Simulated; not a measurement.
# GaSiP (triplet): from Hartree-Fock to the top rungs at distance Ga1–Si2 = 2.554 Å, cc-pVDZ, part 2 of 2

Gaussian basis; cc-pVDZ, core rule «outside noble gas», up to 24 orbitals frozen. Earlier steps stand in the parts before.

## (8) CCSDT(Q) on UHF

File in.yaml:

```yaml
crystal:
  periodic: [false, false, false]
  atoms:
    - {symbol: Ga, position_ang: [0.000000, 0.000000, 2.404633]}
    - {symbol: Si, position_ang: [0.000000, 0.000000, -0.149167]}
    - {symbol: P, position_ang: [0.000000, 0.000000, -2.255467]}
basis:
  gaussian: {orbitals: cc-pVDZ}
magnetization: {spin_polarized: true, initial_magnetization: 2}
correlation: {method: ccsdt_q, electrons: outside_noble_gas}
```

On the command line:

```sh
$ dft run in.yaml --threads 1 --pin off --events-out ev --progress --plain --max-ram 2393MiB
```

Standard output, cut to the lines that bear on the results:

```text
Functional definition: HF
  name "HF"
  cite "Fock, Z. Phys. 61, 126 (1930) doi:10.1007/BF01340294"
  parent pbe
[...]
1196 factors; integrals over basis functions are off by at most 1.7e-7 eV
[...]
mean field -69465.68186209 eV, -2552.8167229016 hartree, gradient 2.3e-6 eV, S^2 2.493839; 33 other end points of the search recorded, 0 dependent functions left out
determinant -69465.68186209 eV, -2552.8167229016 hartree, with singles and doubles -69472.25455622 eV, -2553.0582649557 hartree
determinant -69465.64217221 eV, -2552.8152643254 hartree, with singles and doubles -69472.21949609 eV, -2553.0569765196 hartree
determinant -69465.14621613 eV, -2552.7970382755 hartree, with singles and doubles -69471.89748363 eV, -2553.0451427802 hartree
determinant -69464.99209897 eV, -2552.7913745745 hartree, with singles and doubles -69471.70638653 eV, -2553.0381200910 hartree
[...]
determinant -69464.54437794 eV, -2552.7749211301 hartree, with singles and doubles -69471.78759024 eV, -2553.0411042725 hartree
determinant -69465.52285285 eV, -2552.8108794197 hartree, with singles and doubles -69472.29112363 eV, -2553.0596087831 hartree
determinant -69465.52285285 eV, -2552.8108794197 hartree, with singles and doubles -69472.29678760 eV, -2553.0598169303 hartree
24 core orbitals not correlated: weight in the atoms' cores, before any rotation towards them, 1.000 or more for the frozen orbitals, at most 0.000 for the correlated occupied ones
reference -69465.68186209 eV, -2552.8167229016 hartree; 7, 5 occupied and 32, 34 virtual orbitals, 1196 factors
second order -5.19279509 eV of doubles, -0.00000000 eV of singles
cycle   1  -5.96636918 eV  change   -7.7e-1 eV  update   1.2e-1
[...]
cycle  34  -7.17514507 eV  change    2.9e-7 eV  update   7.0e-7
perturbative correction -0.13715569 eV, -0.0050403787 hartree
WARN: these amplitudes may be one of several solutions (largest doubles amplitude 0.53, level shift 0.00 eV)
Total energy: -69472.99416286 eV, -2553.0854449982 hartree
```

It took 3.4 min on 1 thread of Arm Neoverse V1, shared host; peak memory 0.51 GiB.

From the report: ⟨S²⟩ of the determinant 2.494 (pure triplet: 2.00); correlation -7.3123 eV; T1 0.083; largest double amplitude 0.53. The report flags that the cluster equations may have other roots.

## (9) CASSCF and MRCISD+Q, 4 electrons in 4 orbitals

Edit in.yaml of step 8 so:

```diff
@@ -8,3 +8,3 @@
   gaussian: {orbitals: cc-pVDZ}
-magnetization: {spin_polarized: true, initial_magnetization: 2}
-correlation: {method: ccsdt_q, electrons: outside_noble_gas}
+magnetization: {spin_polarized: false, initial_magnetization: 2}
+correlation: {method: fic_mrcisd_q, electrons: outside_noble_gas, active_space: {window: {electrons: 4, orbitals: 4}}}
```

Same command.

Standard output, cut to the lines that bear on the results:

```text
Functional definition: HF
  name "HF"
  cite "Fock, Z. Phys. 61, 126 (1930) doi:10.1007/BF01340294"
  parent pbe
[...]
701 factors; integrals over basis functions are off by at most 7.8e-4 eV
[...]
mean field -69465.34416290 eV, -2552.8043126850 hartree, gradient 6.4e-6 eV, S^2 2.000000; 14 other end points of the search recorded, 0 dependent functions left out
reference -69465.34416290 eV, -2552.8043126850 hartree; 31, 29 occupied and 32, 34 virtual orbitals, 701 factors
state -69466.11813214 eV, -2552.8327555303 hartree
contracted CI cycle   1: correlation 0.00000000 eV, 0.0000000000 hartree, residual 1.57e1 eV
contracted CI cycle   2: correlation -5.55198652 eV, -0.2040317413 hartree, residual 2.46e0 eV
contracted CI cycle   3: correlation -5.71814537 eV, -0.2101379663 hartree, residual 6.07e-1 eV
[...]
contracted CI cycle   4: correlation -6.02653679 eV, -0.2214711421 hartree, residual 3.50e-1 eV
contracted CI cycle   5: correlation -6.03093402 eV, -0.2216327374 hartree, residual 1.33e-1 eV
contracted CI cycle   6: correlation -6.03149481 eV, -0.2216533461 hartree, residual 4.88e-2 eV
contracted CI cycle   7: correlation -6.03156974 eV, -0.2216560995 hartree, residual 1.80e-2 eV
contracted CI cycle   8: correlation -6.03158077 eV, -0.2216565048 hartree, residual 6.78e-3 eV
contracted CI cycle   9: correlation -6.03158227 eV, -0.2216565601 hartree, residual 2.49e-3 eV
contracted CI cycle  10: correlation -6.03158246 eV, -0.2216565669 hartree, residual 8.74e-4 eV
contracted CI cycle  11: correlation -6.03158248 eV, -0.2216565678 hartree, residual 2.97e-4 eV
state -69464.89083496 eV, -2552.7876531905 hartree; corrected -69472.01140207 eV, -2553.0493292056 hartree
state -69466.11813214 eV, -2552.8327555303 hartree; corrected -69472.75056593 eV, -2553.0764929763 hartree
Total energy: -69472.75056593 eV, -2553.0764929763 hartree
```

Wall time 24 s (1 thread of Arm Neoverse V1, shared host).

From the report: 20 determinants; active occupations 1.41, 1.41, 0.59, 0.59.

## (10) CASSCF and NEVPT2, 4 electrons in 4 orbitals

Edit in.yaml of step 9 so:

```diff
@@ -9,2 +9,2 @@
 magnetization: {spin_polarized: false, initial_magnetization: 2}
-correlation: {method: fic_mrcisd_q, electrons: outside_noble_gas, active_space: {window: {electrons: 4, orbitals: 4}}}
+correlation: {method: sc_nevpt2, electrons: outside_noble_gas, active_space: {window: {electrons: 4, orbitals: 4}}}
```

Same command.

Standard output, cut to the lines that bear on the results:

```text
Functional definition: HF
  name "HF"
  cite "Fock, Z. Phys. 61, 126 (1930) doi:10.1007/BF01340294"
  parent pbe
[...]
701 factors; integrals over basis functions are off by at most 7.8e-4 eV
[...]
mean field -69465.34416290 eV, -2552.8043126850 hartree, gradient 6.4e-6 eV, S^2 2.000000; 14 other end points of the search recorded, 0 dependent functions left out
reference -69465.34416290 eV, -2552.8043126850 hartree; 31, 29 occupied and 32, 34 virtual orbitals, 701 factors
state -69466.11813214 eV, -2552.8327555303 hartree
state -69466.11813214 eV, -2552.8327555303 hartree; corrected -69471.57333062 eV, -2553.0332303767 hartree
state -69464.89083496 eV, -2552.7876531905 hartree
state -69464.89083496 eV, -2552.7876531905 hartree; corrected -69470.93529562 eV, -2553.0097830229 hartree
state -69466.11813214 eV, -2552.8327555303 hartree; corrected -69471.57333062 eV, -2553.0332303767 hartree
Total energy: -69471.57333062 eV, -2553.0332303767 hartree
```

Run time: 24 s. Hardware: 1 thread of Arm Neoverse V1, shared host.

From the report: 20 determinants; active occupations 1.41, 1.41, 0.59, 0.59.

## (11) CASSCF and NEVPT2, 10 electrons in 11 orbitals

Edit in.yaml of step 10 so:

```diff
@@ -9,2 +9,2 @@
 magnetization: {spin_polarized: false, initial_magnetization: 2}
-correlation: {method: sc_nevpt2, electrons: outside_noble_gas, active_space: {window: {electrons: 4, orbitals: 4}}}
+correlation: {method: sc_nevpt2, electrons: outside_noble_gas, active_space: {window: {electrons: 10, orbitals: 11}, shells: [{species: Ga, l: s, shell: 4}, {species: Ga, l: p, shell: 4}, {species: P, l: p, shell: 3}, {species: Si, l: s, shell: 3}, {species: Si, l: p, shell: 3}]}}
```

Same command.

Standard output, cut to the lines that bear on the results:

```text
Functional definition: HF
  name "HF"
  cite "Fock, Z. Phys. 61, 126 (1930) doi:10.1007/BF01340294"
  parent pbe
[...]
1196 factors; integrals over basis functions are off by at most 1.7e-7 eV
[...]
mean field -69465.34422014 eV, -2552.8043147886 hartree, gradient 7.1e-6 eV, S^2 2.000000; 15 other end points of the search recorded, 0 dependent functions left out
reference -69465.34422014 eV, -2552.8043147886 hartree; 31, 29 occupied and 32, 34 virtual orbitals, 1196 factors
state -69468.05845329 eV, -2552.9040610170 hartree
state -69468.05845329 eV, -2552.9040610170 hartree; corrected -69471.93572538 eV, -2553.0465481383 hartree
Total energy: -69471.93572538 eV, -2553.0465481383 hartree
Checks for a lower state left out: starts, orbital_swaps
```

It took 46 s on 1 thread of Arm Neoverse V1, shared host; peak memory 0.28 GiB.

From the report: 53,484 determinants; active occupations 1.97, 1.96, 1.91, 1.43, 1.43, 0.57, 0.57, 0.06, 0.05, 0.05, 0.02.

## (12) How many determinants matter

Natural occupations of the CASSCF valence state about the gap (report; correlated orbitals 1 to 10): 1.972, 1.957, 1.907, 1.427, 1.427, 0.566, 0.566, 0.064, 0.048, 0.048. The count of effectively unpaired electrons, Σ n²(2 − n)², is 2.73; a single determinant of this spin has 2.

## (13) The ladder

No level here is safe as a reference; RCCSDT(Q) serves as a yardstick only. Rows without a time come out of other runs: HF, MP2 and CCSD of CCSD(T), CCSDT of CCSDT(Q), CASSCF and MRCISD of the multireference runs.

Differences are taken before rounding.

```csv
method,energy from the lowest RHF (kJ/mol),from RCCSDT(Q) (kJ/mol),time
RHF,0.0,+736.3,
UHF,-32.6,+703.7,
RMP2,-566.1,+170.2,
UMP2,-533.6,+202.7,
CISD,-590.3,+146.0,15 s
RCCSD,-670.6,+65.7,
UCCSD,-669.5,+66.8,
RCCSD(T),-709.0,+27.3,47 s
UCCSD(T),-705.3,+31.0,1.7 min
BCCD(T),-708.6,+27.7,51 s
RCCSDT,-725.1,+11.2,
UCCSDT,-724.9,+11.4,
RCCSDT(Q),-736.3,0,2.1 min
UCCSDT(Q),-738.1,-1.8,3.4 min
CASSCF pair,-74.7,+661.6,
NEVPT2 pair,-601.0,+135.2,24 s
MRCISD pair,-627.5,+108.8,
MRCISD+Q pair,-714.6,+21.7,24 s
CASSCF valence,-261.9,+474.4,
NEVPT2 valence,-636.0,+100.3,46 s
```

Among the levels timed on like hardware and quicker than the yardstick, those that no quicker one beats, quickest first: CISD (15 s, +146.0 kJ/mol); NEVPT2 pair (24 s, +135.2 kJ/mol); MRCISD+Q pair (24 s, +21.7 kJ/mol).

The program flags RCCSDT(Q), UCCSDT(Q) as in doubt (see the logs), so the zero of the table is itself unsure.

## (14) What came out

What follows sums up all 2 parts.

| quantity | value |
| --- | --- |
| RCCSDT(Q) below the RHF energy | -7.6309 eV |
| RMP2 from RCCSDT(Q) | +170.2 kJ/mol |
| UMP2 from RCCSDT(Q) | +202.7 kJ/mol |
| RCCSD from RCCSDT(Q) | +65.7 kJ/mol |
| RCCSD(T) from RCCSDT(Q) | +27.3 kJ/mol |
| UCCSD(T) from RCCSDT(Q) | +31.0 kJ/mol |
| UCCSDT(Q) from RCCSDT(Q) | -1.8 kJ/mol |
| NEVPT2 pair from RCCSDT(Q) | +135.2 kJ/mol |
| MRCISD+Q pair from RCCSDT(Q) | +21.7 kJ/mol |
| NEVPT2 valence from RCCSDT(Q) | +100.3 kJ/mol |
| T1 diagnostic | 0.031 |
| effectively unpaired electrons | 2.73 |

**Reading.** RCCSD(T) misses by +27.3 kJ/mol, 3.7 % of the correlation energy. CCSD(T) misses by +27.3 kJ/mol on the restricted determinant and by +31.0 kJ/mol on the unrestricted one; the two need not hold the same state or core. Warnings: spin contamination.
